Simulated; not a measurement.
# C₈H₁₆O₂: one molecule under many settings

How do the results and run time of C₈H₁₆O₂ respond when the settings are drawn wide?

The runs use an electronic-structure code, Gaussian basis; the settings change from run to run.

## Step 1: The relaxed structure

The geometry comes from an earlier relaxation with PBE0-D4 in a triple-zeta def2 set; it is a stationary point, not always the lowest conformer.

SMILES `CCCCC(=O)OC(C)C`, 26 atoms, charge 0, spin multiplicity 1.

Atoms are counted from 1 here; the program's logs count them from 0.

Bond lengths: C1–C2 1.518 Å, C1–H11 1.094 Å, C1–H12 1.094 Å, C1–H13 1.092 Å, C2–C3 1.520 Å, C2–H14 1.096 Å, C2–H15 1.096 Å, C3–C4 1.525 Å, C3–H16 1.095 Å, C3–H17 1.094 Å, C4–C5 1.505 Å, C4–H18 1.091 Å, C4–H19 1.095 Å, C5–O6 1.203 Å, C5–O7 1.340 Å, O7–C8 1.442 Å, C8–C9 1.509 Å, C8–C10 1.513 Å and more. Angles: C2–C1–H11 111.1°, C2–C1–H12 111.1°, C2–C1–H13 111.6°, H11–C1–H12 107.5°, H11–C1–H13 107.7°, H12–C1–H13 107.7°, C1–C2–C3 112.6°, C1–C2–H14 109.5°, C1–C2–H15 109.9°, C3–C2–H14 109.4°, C3–C2–H15 109.3°, H14–C2–H15 105.9°, C2–C3–C4 113.2°, C2–C3–H16 109.4°, C2–C3–H17 109.6°, C4–C3–H16 108.5°, C4–C3–H17 109.2°, H16–C3–H17 106.6° and more.

Geometry (Å):

```xyz
26
charge 0, multiplicity 1
C    -1.1545   -2.5689   -1.8945
C    -1.3477   -1.1260   -1.4636
C    -0.2782   -0.2009   -2.0213
C    -0.4648    1.2542   -1.6048
C    -0.4262    1.4551   -0.1140
O    -1.2905    1.9841    0.5340
O     0.7086    0.9716    0.4089
C     0.8696    1.0701    1.8381
C     2.3568    1.0709    2.0962
C     0.1485   -0.0787    2.5080
H    -1.1832   -2.6627   -2.9838
H    -0.1881   -2.9539   -1.5570
H    -1.9320   -3.2175   -1.4850
H    -1.3454   -1.0682   -0.3691
H    -2.3348   -0.7714   -1.7809
H    -0.2853   -0.2530   -3.1152
H     0.7091   -0.5445   -1.6990
H    -1.4229    1.6437   -1.9519
H     0.3277    1.8690   -2.0430
H     0.4229    2.0160    2.1540
H     2.5498    1.1688    3.1664
H     2.8097    0.1390    1.7495
H     2.8408    1.9026    1.5815
H     0.2797   -0.0228    3.5909
H     0.5503   -1.0347    2.1626
H    -0.9199   -0.0417    2.2929
```

## Step 2: B3LYP5/cc-pVTZ-DK

Options: charge +1, multiplicity 2, atoms shaken by 0.08 Å, the search for lower states set to off.

Input file in.yaml:

```yaml
crystal:
  periodic: [false, false, false]
  atoms:
    - {symbol: C, position_ang: [-1.220217, -2.569596, -1.795627]}
    - {symbol: C, position_ang: [-1.358459, -1.211172, -1.539421]}
    - {symbol: C, position_ang: [-0.370235, -0.345637, -2.040492]}
    - {symbol: C, position_ang: [-0.364474, 1.262019, -1.516324]}
    - {symbol: C, position_ang: [-0.397118, 1.405093, -0.220834]}
    - {symbol: O, position_ang: [-1.243007, 2.026088, 0.425617]}
    - {symbol: O, position_ang: [0.719371, 1.165881, 0.354860]}
    - {symbol: C, position_ang: [0.979068, 1.046121, 1.777366]}
    - {symbol: C, position_ang: [2.275671, 0.895539, 2.114499]}
    - {symbol: C, position_ang: [0.250108, -0.134428, 2.544044]}
    - {symbol: H, position_ang: [-1.233815, -2.768465, -3.044842]}
    - {symbol: H, position_ang: [-0.181023, -3.057030, -1.654683]}
    - {symbol: H, position_ang: [-1.983124, -3.074570, -1.558794]}
    - {symbol: H, position_ang: [-1.160630, -1.068110, -0.477891]}
    - {symbol: H, position_ang: [-2.258574, -0.836938, -1.817956]}
    - {symbol: H, position_ang: [-0.232580, -0.181771, -3.064130]}
    - {symbol: H, position_ang: [0.665892, -0.595640, -1.817555]}
    - {symbol: H, position_ang: [-1.573687, 1.658275, -1.927006]}
    - {symbol: H, position_ang: [0.416290, 1.988270, -2.115070]}
    - {symbol: H, position_ang: [0.389966, 2.019910, 2.014062]}
    - {symbol: H, position_ang: [2.578133, 1.309711, 3.180281]}
    - {symbol: H, position_ang: [2.826408, 0.154224, 1.926795]}
    - {symbol: H, position_ang: [2.841204, 2.029980, 1.608693]}
    - {symbol: H, position_ang: [0.255628, -0.055416, 3.484633]}
    - {symbol: H, position_ang: [0.678260, -0.981278, 2.226165]}
    - {symbol: H, position_ang: [-0.869101, 0.064954, 2.168439]}
basis:
  gaussian: {orbitals: cc-pVTZ-DK}
total_charge: 1
magnetization: {spin_polarized: true, initial_magnetization: 1}
hamiltonian: {xc: {name: B3LYP5}}
scf: {lower_state_search: off}
```

On the command line:

```console
> dft run in.yaml --threads 4 --pin off --events-out ev --progress --plain --max-ram 66560MiB --backend cuda --devices 0, --max-vram 37GiB
```

What it wrote:

```text
Functional definition: B3LYP5
  name "B3LYP5"
  cite "Stephens, Devlin, Chabalowski & Frisch, J. Phys. Chem. 98, 11623 (1994) doi:10.1021/j100096a001"
  cite "Becke, Phys. Rev. A 38, 3098 (1988) doi:10.1103/PhysRevA.38.3098"
  cite "Lee, Yang & Parr, Phys. Rev. B 37, 785 (1988) doi:10.1103/PhysRevB.37.785"
  cite "Vosko, Wilk & Nusair, Can. J. Phys. 58, 1200 (1980) doi:10.1139/p80-159"
  parameter a0 = 0.2
  parameter ax = 0.72
  parameter ac = 0.81
  exchange = (1 - a0 - ax)*slater_x + ax*b88_x + a0*exact_x
  correlation = (1 - ac)*vwn5_c + ac*lyp_c
these checks for a lower state are left out or cut short: stability, starts, cluster_reference, orbital_swaps, neighbouring_geometries, increment
2614 factors; their error is unknown
mean field evaluation 1: about -12605.4899 eV, gradient 8.5e1 eV
mean field evaluation 2: about -12534.7777 eV, gradient 1.3e2 eV
mean field evaluation 4: about -12633.8076 eV, gradient 3.2e1 eV
mean field evaluation 8: about -12638.2337 eV, gradient 4.0e0 eV
mean field evaluation 16: about -12638.2811 eV, gradient 8.0e-2 eV
mean field evaluation 32: about -12638.2811 eV, gradient 1.8e-4 eV
mean field -12638.28112531 eV, -464.4482648205 hartree, gradient 3.8e-6 eV, S^2 0.756114; 0 other end points of the search recorded, 0 dependent functions left out
reference -12638.28149555 eV, -464.4482784265 hartree; 40, 39 occupied and 484, 485 virtual orbitals, 2614 factors
Total energy: -12638.28149555 eV, -464.4482784265 hartree
Relativity: scalar
Checks for a lower state left out: stability, starts, cluster_reference, orbital_swaps, neighbouring_geometries, increment
```

It took 9 s on 1 × H100 (card shared with other runs) with 4 threads of AMD EPYC 7R13, shared host.

⟨S²⟩ 0.756.

## Step 3: r2SCAN50/6-31G

Options: D3(BJ) dispersion.

Input file in.yaml:

```yaml
crystal:
  periodic: [false, false, false]
  atoms:
    - {symbol: C, position_ang: [-1.154504, -2.568905, -1.894464]}
    - {symbol: C, position_ang: [-1.347703, -1.126047, -1.463567]}
    - {symbol: C, position_ang: [-0.278233, -0.200923, -2.021277]}
    - {symbol: C, position_ang: [-0.464816, 1.254171, -1.604788]}
    - {symbol: C, position_ang: [-0.426164, 1.455056, -0.113987]}
    - {symbol: O, position_ang: [-1.290486, 1.984142, 0.534040]}
    - {symbol: O, position_ang: [0.708562, 0.971594, 0.408930]}
    - {symbol: C, position_ang: [0.869568, 1.070081, 1.838092]}
    - {symbol: C, position_ang: [2.356802, 1.070916, 2.096210]}
    - {symbol: C, position_ang: [0.148530, -0.078703, 2.507964]}
    - {symbol: H, position_ang: [-1.183230, -2.662654, -2.983799]}
    - {symbol: H, position_ang: [-0.188092, -2.953860, -1.556961]}
    - {symbol: H, position_ang: [-1.931979, -3.217504, -1.484999]}
    - {symbol: H, position_ang: [-1.345423, -1.068233, -0.369131]}
    - {symbol: H, position_ang: [-2.334829, -0.771382, -1.780926]}
    - {symbol: H, position_ang: [-0.285335, -0.253011, -3.115247]}
    - {symbol: H, position_ang: [0.709136, -0.544534, -1.699032]}
    - {symbol: H, position_ang: [-1.422898, 1.643734, -1.951936]}
    - {symbol: H, position_ang: [0.327748, 1.868972, -2.043033]}
    - {symbol: H, position_ang: [0.422915, 2.015975, 2.154027]}
    - {symbol: H, position_ang: [2.549766, 1.168805, 3.166438]}
    - {symbol: H, position_ang: [2.809685, 0.138982, 1.749511]}
    - {symbol: H, position_ang: [2.840764, 1.902584, 1.581542]}
    - {symbol: H, position_ang: [0.279733, -0.022848, 3.590895]}
    - {symbol: H, position_ang: [0.550327, -1.034700, 2.162597]}
    - {symbol: H, position_ang: [-0.919851, -0.041730, 2.292913]}
basis:
  gaussian: {orbitals: 6-31G}
hamiltonian: {xc: {name: r2SCAN50}, dispersion: d3bj}
```

On the command line:

```console
> dft run in.yaml --threads 4 --pin off --events-out ev --progress --plain --max-ram 66560MiB --backend cpu
```

What it wrote:

```text
Warning: the engine holds no damping parameters fitted to this dispersion correction and functional, so the run takes those fitted to r2scan50 beside the three-body term, which d3bj leaves out (hamiltonian.dispersion, under Limitations)
Functional definition: r2SCAN50
  name "r2SCAN50"
  cite "Bursch, Neugebauer, Ehlert & Grimme, J. Chem. Phys. 156, 134105 (2022) doi:10.1063/5.0086040"
  cite "Furness, Kaplan, Ning, Perdew & Sun, J. Phys. Chem. Lett. 11, 8208 (2020) doi:10.1021/acs.jpclett.0c02405"
  cite "Furness, Kaplan, Ning, Perdew & Sun, J. Phys. Chem. Lett. 11, 9248 (2020) doi:10.1021/acs.jpclett.0c03077"
  parent r2scan
  parameter a = 0.5
  parameter k0 = 0.174
  parameter k1 = 0.065
  parameter a1 = 4.9479
  exchange = (1 - a)*r2scan_x(k0 = k0, k1 = k1, a1 = a1) + a*exact_x
  correlation = r2scan_c
1678 factors; integrals over basis functions are off by at most 1.7e-4 eV
mean field evaluation 1: about -12629.1777 eV, gradient 6.0e1 eV
mean field evaluation 2: about -12630.4074 eV, gradient 5.8e1 eV
mean field evaluation 4: about -12636.9131 eV, gradient 2.9e0 eV
mean field evaluation 8: about -12638.1679 eV, gradient 3.6e-1 eV
mean field evaluation 16: about -12638.1686 eV, gradient 9.8e-5 eV
mean field -12638.16855607 eV, -464.4441279774 hartree, gradient 3.2e-5 eV, S^2 0.000000; 0 other end points of the search recorded, 0 dependent functions left out
reference -12638.16856201 eV, -464.4441281955 hartree; 40, 40 occupied and 82, 82 virtual orbitals, 1678 factors
Total energy: -12638.40603121 eV, -464.4528550278 hartree
```

It took 3.9 s on 4 threads of AMD EPYC 7R13, shared host.

## Step 4: BLYP/STO-3G

This run has D4 dispersion.

in.yaml: that of step 3 with these lines changed.

```diff
@@ -30,3 +30,4 @@
 basis:
-  gaussian: {orbitals: 6-31G}
-hamiltonian: {xc: {name: r2SCAN50}, dispersion: d3bj}
+  gaussian: {orbitals: STO-3G}
+hamiltonian: {xc: {name: BLYP}, dispersion: d4}
+output: {forces: true}
```

The command is unchanged.

What it wrote:

```text
Functional definition: BLYP
  name "BLYP"
  cite "Becke, Phys. Rev. A 38, 3098 (1988) doi:10.1103/PhysRevA.38.3098"
  cite "Lee, Yang & Parr, Phys. Rev. B 37, 785 (1988) doi:10.1103/PhysRevB.37.785"
  parameter beta = 0.0042
  parameter a = 0.04918
  parameter b = 0.132
  parameter c = 0.2533
  parameter d = 0.349
  exchange = b88_x(beta = beta)
  correlation = lyp_c(a = a, b = b, c = c, d = d)
953 factors; integrals over basis functions are off by at most 4.9e-5 eV
mean field evaluation 1: about -12482.2818 eV, gradient 3.0e1 eV
mean field evaluation 2: about -12463.1547 eV, gradient 9.5e1 eV
mean field evaluation 4: about -12484.8104 eV, gradient 4.7e0 eV
mean field evaluation 8: about -12484.5799 eV, gradient 5.4e-2 eV
mean field evaluation 16: about -12484.5799 eV, gradient 8.3e-6 eV
mean field -12484.57989662 eV, -458.7998488484 hartree, gradient 8.3e-6 eV, S^2 0.000000; 0 other end points of the search recorded, 0 dependent functions left out
the calculation of the forces begins
reference -12484.58028607 eV, -458.7998631606 hartree; 40, 40 occupied and 26, 26 virtual orbitals, 953 factors
Total energy: -12485.86963943 eV, -458.8472460227 hartree
Atom 0 at    -1.154504    -2.568905    -1.894464 Å, force     0.167399    -0.939959    -0.328151 eV/Å
Atom 1 at    -1.347703    -1.126047    -1.463567 Å, force    -0.867411     0.243714     0.682493 eV/Å
Atom 2 at    -0.278233    -0.200923    -2.021277 Å, force     0.737784    -0.183296    -0.769319 eV/Å
Atom 3 at    -0.464816     1.254171    -1.604788 Å, force     0.339860     0.434885    -1.367085 eV/Å
Atom 4 at    -0.426164     1.455056    -0.113987 Å, force     0.148312    -0.480236    -2.029306 eV/Å
Atom 5 at    -1.290486     1.984142     0.534040 Å, force    -4.909206     3.001331     3.625230 eV/Å
Atom 6 at     0.708562     0.971594     0.408930 Å, force     4.558254    -2.424653    -1.346913 eV/Å
Atom 7 at     0.869568     1.070081     1.838092 Å, force    -0.657528     0.870993     0.358448 eV/Å
Atom 8 at     2.356802     1.070916     2.096210 Å, force     1.327609    -0.014135     0.364918 eV/Å
Atom 9 at     0.148530    -0.078703     2.507964 Å, force    -0.523729    -1.029545     0.810840 eV/Å
Atom 10 at    -1.183230    -2.662654    -2.983799 Å, force    -0.022978    -0.022754    -0.594937 eV/Å
Atom 11 at    -0.188092    -2.953860    -1.556961 Å, force     0.532827    -0.184659     0.200081 eV/Å
Atom 12 at    -1.931979    -3.217504    -1.484999 Å, force    -0.480932    -0.339665     0.267454 eV/Å
Atom 13 at    -1.345423    -1.068233    -0.369131 Å, force     0.054188     0.027557     0.638356 eV/Å
Atom 14 at    -2.334829    -0.771382    -1.780926 Å, force    -0.570331     0.185260    -0.234468 eV/Å
Atom 15 at    -0.285335    -0.253011    -3.115247 Å, force    -0.013104    -0.079276    -0.674920 eV/Å
Atom 16 at     0.709136    -0.544534    -1.699032 Å, force     0.620319    -0.185414     0.266427 eV/Å
Atom 17 at    -1.422898     1.643734    -1.951936 Å, force    -0.653716     0.231912    -0.327556 eV/Å
Atom 18 at     0.327748     1.868972    -2.043033 Å, force     0.470721     0.354885    -0.483609 eV/Å
Atom 19 at     0.422915     2.015975     2.154027 Å, force    -0.511255     1.003195     0.543997 eV/Å
Atom 20 at     2.549766     1.168805     3.166438 Å, force     0.154078     0.060184     0.637797 eV/Å
Atom 21 at     2.809685     0.138982     1.749511 Å, force     0.253427    -0.520070    -0.200930 eV/Å
Atom 22 at     2.840764     1.902584     1.581542 Å, force     0.284248     0.503855    -0.318160 eV/Å
Atom 23 at     0.279733    -0.022848     3.590895 Å, force     0.055900    -0.007271     0.643522 eV/Å
Atom 24 at     0.550327    -1.034700     2.162597 Å, force     0.175287    -0.531609    -0.195937 eV/Å
Atom 25 at    -0.919851    -0.041730     2.292913 Å, force    -0.670022     0.024772    -0.168272 eV/Å
Dipole moment:     0.256425    -0.143135     0.060068 e Å
```

It took 1.6 s on 4 threads of AMD EPYC 7R13, shared host.

Largest force 6.801 eV/Å, dipole 1.44 D.

## Step 5: PBE-QIDH/def2-TZVPD

Options: relativity set to scalar.

in.yaml: that of step 4 with these lines changed.

```diff
@@ -30,4 +30,4 @@
 basis:
-  gaussian: {orbitals: STO-3G}
-hamiltonian: {xc: {name: BLYP}, dispersion: d4}
+  gaussian: {orbitals: def2-TZVPD}
+hamiltonian: {xc: {name: PBE-QIDH}, pseudopotentials: {relativity: scalar}}
 output: {forces: true}
```

On the command line:

```console
> dft run in.yaml --threads 4 --pin off --events-out ev --progress --plain --max-ram 66560MiB --backend cuda --devices 0, --max-vram 37GiB
```

What it wrote:

```text
Functional definition: PBE-QIDH
  name "PBE-QIDH"
  cite "Brémond, Sancho-García, Pérez-Jiménez & Adamo, J. Chem. Phys. 141, 031101 (2014) doi:10.1063/1.4890314"
  cite "Perdew, Burke & Ernzerhof, Phys. Rev. Lett. 77, 3865 (1996) doi:10.1103/PhysRevLett.77.3865"
  parameter a = 3^(-1/3)
  parameter c = 1/3
  exchange = (1 - a)*pbe_x + a*exact_x
  correlation = (1 - c)*pbe_c + c*(mp2_os + mp2_ss)
3599 factors; integrals over basis functions are off by at most 1.0e-3 eV
mean field evaluation 1: about -12617.8436 eV, gradient 6.7e1 eV
mean field evaluation 2: about -12617.9495 eV, gradient 6.7e1 eV
mean field evaluation 4: about -12627.4030 eV, gradient 8.5e0 eV
mean field evaluation 8: about -12627.5482 eV, gradient 8.2e-1 eV
mean field evaluation 16: about -12627.5498 eV, gradient 5.0e-4 eV
mean field -12627.54983043 eV, -464.0538970075 hartree, gradient 5.8e-6 eV, S^2 0.000000; 0 other end points of the search recorded, 0 dependent functions left out
10 core orbitals not correlated: weight in the atoms' cores, before any rotation towards them, 1.000 or more for the frozen orbitals, at most 0.000 for the correlated occupied ones
reference -12627.54985252 eV, -464.0538978195 hartree; 30, 30 occupied and 480, 480 virtual orbitals, 3599 factors
second order -55.54064112 eV of doubles, -0.00000000 eV of singles
the calculation of the forces begins
Total energy: -12646.06339956 eV, -464.7342581243 hartree
Relativity: scalar
Atom 0 at    -1.154504    -2.568905    -1.894464 Å, force     0.027247    -0.040147    -0.028559 eV/Å
Atom 1 at    -1.347703    -1.126047    -1.463567 Å, force    -0.047628     0.047934     0.035900 eV/Å
Atom 2 at    -0.278233    -0.200923    -2.021277 Å, force     0.042676    -0.037359    -0.008499 eV/Å
Atom 3 at    -0.464816     1.254171    -1.604788 Å, force    -0.005313     0.029055    -0.015464 eV/Å
Atom 4 at    -0.426164     1.455056    -0.113987 Å, force     0.018926    -0.037990     0.044647 eV/Å
Atom 5 at    -1.290486     1.984142     0.534040 Å, force     0.130738    -0.081987    -0.071118 eV/Å
Atom 6 at     0.708562     0.971594     0.408930 Å, force    -0.084070     0.031788     0.059134 eV/Å
Atom 7 at     0.869568     1.070081     1.838092 Å, force    -0.064692     0.059282    -0.006144 eV/Å
Atom 8 at     2.356802     1.070916     2.096210 Å, force     0.015966    -0.019131    -0.019243 eV/Å
Atom 9 at     0.148530    -0.078703     2.507964 Å, force     0.011081    -0.014488    -0.012963 eV/Å
Atom 10 at    -1.183230    -2.662654    -2.983799 Å, force     0.001343     0.024794     0.140149 eV/Å
Atom 11 at    -0.188092    -2.953860    -1.556961 Å, force    -0.122318     0.060743    -0.038996 eV/Å
Atom 12 at    -1.931979    -3.217504    -1.484999 Å, force     0.095099     0.089186    -0.048502 eV/Å
Atom 13 at    -1.345423    -1.068233    -0.369131 Å, force     0.012497    -0.003972    -0.122673 eV/Å
Atom 14 at    -2.334829    -0.771382    -1.780926 Å, force     0.124001    -0.041991     0.027197 eV/Å
Atom 15 at    -0.285335    -0.253011    -3.115247 Å, force    -0.012116     0.011948     0.130615 eV/Å
Atom 16 at     0.709136    -0.544534    -1.699032 Å, force    -0.117386     0.039705    -0.026959 eV/Å
Atom 17 at    -1.422898     1.643734    -1.951936 Å, force     0.105695    -0.053002     0.044012 eV/Å
Atom 18 at     0.327748     1.868972    -2.043033 Å, force    -0.092495    -0.077362     0.066572 eV/Å
Atom 19 at     0.422915     2.015975     2.154027 Å, force     0.061377    -0.117051    -0.043488 eV/Å
Atom 20 at     2.549766     1.168805     3.166438 Å, force    -0.039415    -0.013578    -0.126217 eV/Å
Atom 21 at     2.809685     0.138982     1.749511 Å, force    -0.070657     0.112423     0.039393 eV/Å
Atom 22 at     2.840764     1.902584     1.581542 Å, force    -0.071530    -0.103322     0.060897 eV/Å
Atom 23 at     0.279733    -0.022848     3.590895 Å, force    -0.007335     0.005597    -0.128913 eV/Å
Atom 24 at     0.550327    -1.034700     2.162597 Å, force    -0.037816     0.124641     0.033655 eV/Å
Atom 25 at    -0.919851    -0.041730     2.292913 Å, force     0.126126     0.004284     0.015568 eV/Å
Dipole moment:     0.340633    -0.235455    -0.059074 e Å
```

It took 13 s on 1 × H100 (card shared with other runs) with 4 threads of AMD EPYC 7R13, shared host; peak host memory 5 GiB.

Largest force 0.170 eV/Å, dipole 2.01 D.

## Step 6: revPBE/cc-pVTZ

in.yaml: that of step 5 with these lines changed.

```diff
@@ -30,4 +30,3 @@
 basis:
-  gaussian: {orbitals: def2-TZVPD}
-hamiltonian: {xc: {name: PBE-QIDH}, pseudopotentials: {relativity: scalar}}
-output: {forces: true}
+  gaussian: {orbitals: cc-pVTZ}
+hamiltonian: {xc: {name: revPBE}}
```

Same command.

What it wrote:

```text
Functional definition: revPBE
  name "revPBE"
  cite "Zhang & Yang, Phys. Rev. Lett. 80, 890 (1998) doi:10.1103/PhysRevLett.80.890"
  cite "Perdew, Burke & Ernzerhof, Phys. Rev. Lett. 77, 3865 (1996) doi:10.1103/PhysRevLett.77.3865"
  parameter kappa = 1.245
  parameter beta = 0.06672455060314922
  exchange = pbe_x(kappa = kappa, mu = beta*pi^2/3)
  correlation = pbe_c(beta = beta)
2606 factors; their error is unknown
mean field evaluation 1: about -12625.0079 eV, gradient 1.1e2 eV
mean field evaluation 2: about -12584.8840 eV, gradient 1.7e2 eV
mean field evaluation 4: about -12651.6455 eV, gradient 2.3e1 eV
mean field evaluation 8: about -12652.6269 eV, gradient 2.4e-1 eV
mean field evaluation 16: about -12652.5602 eV, gradient 1.1e-3 eV
mean field -12652.56016096 eV, -464.9730097018 hartree, gradient 3.8e-5 eV, S^2 0.000000; 0 other end points of the search recorded, 0 dependent functions left out
reference -12652.56023637 eV, -464.9730124733 hartree; 40, 40 occupied and 484, 484 virtual orbitals, 2606 factors
Total energy: -12652.56023637 eV, -464.9730124733 hartree
```

It took 3.6 s on 1 × H100 (card shared with other runs) with 4 threads of AMD EPYC 7R13, shared host.

## Step 7: PBE/x2c-TZVPPall

Options: unrestricted orbitals, a grid of angular degree 47, D3(BJ) dispersion, the search for lower states set to light.

in.yaml: that of step 6 with these lines changed.

```diff
@@ -30,3 +30,5 @@
 basis:
-  gaussian: {orbitals: cc-pVTZ}
-hamiltonian: {xc: {name: revPBE}}
+  gaussian: {orbitals: x2c-TZVPPall, final_grid: {core_spheres: 20, valence_spheres: 16, degree: 47}}
+magnetization: {spin_polarized: true, initial_magnetization: 0}
+hamiltonian: {xc: {name: PBE}, dispersion: d3bj}
+scf: {lower_state_search: light}
```

Launched as before.

What it wrote:

```text
Functional definition: PBE
  name "PBE"
  cite "Perdew, Burke & Ernzerhof, Phys. Rev. Lett. 77, 3865 (1996) doi:10.1103/PhysRevLett.77.3865"
  parent pbe
  parameter kappa = 0.804
  parameter beta = 0.06672455060314922
  exchange = pbe_x(kappa = kappa, mu = beta*pi^2/3)
  correlation = pbe_c(beta = beta)
2686 factors; their error is unknown
mean field evaluation 1: about -12615.8049 eV, gradient 8.4e1 eV
mean field evaluation 2: about -12566.5276 eV, gradient 1.3e2 eV
mean field evaluation 4: about -12646.1039 eV, gradient 1.7e1 eV
mean field evaluation 8: about -12647.1854 eV, gradient 1.8e-1 eV
mean field evaluation 16: about -12647.1090 eV, gradient 9.5e-4 eV
mean field -12647.10900185 eV, -464.7726832997 hartree, gradient 6.5e-5 eV, S^2 0.000000; 0 other end points of the search recorded, 0 dependent functions left out
reference -12647.10906176 eV, -464.7726855012 hartree; 40, 40 occupied and 494, 494 virtual orbitals, 2686 factors
Total energy: -12647.73519505 eV, -464.7956954754 hartree
Relativity: scalar
```

It took 6.5 s on 1 × H100 (card shared with other runs) with 4 threads of AMD EPYC 7R13, shared host.

⟨S²⟩ 0.000.

(Continued in part 2 of 2.)
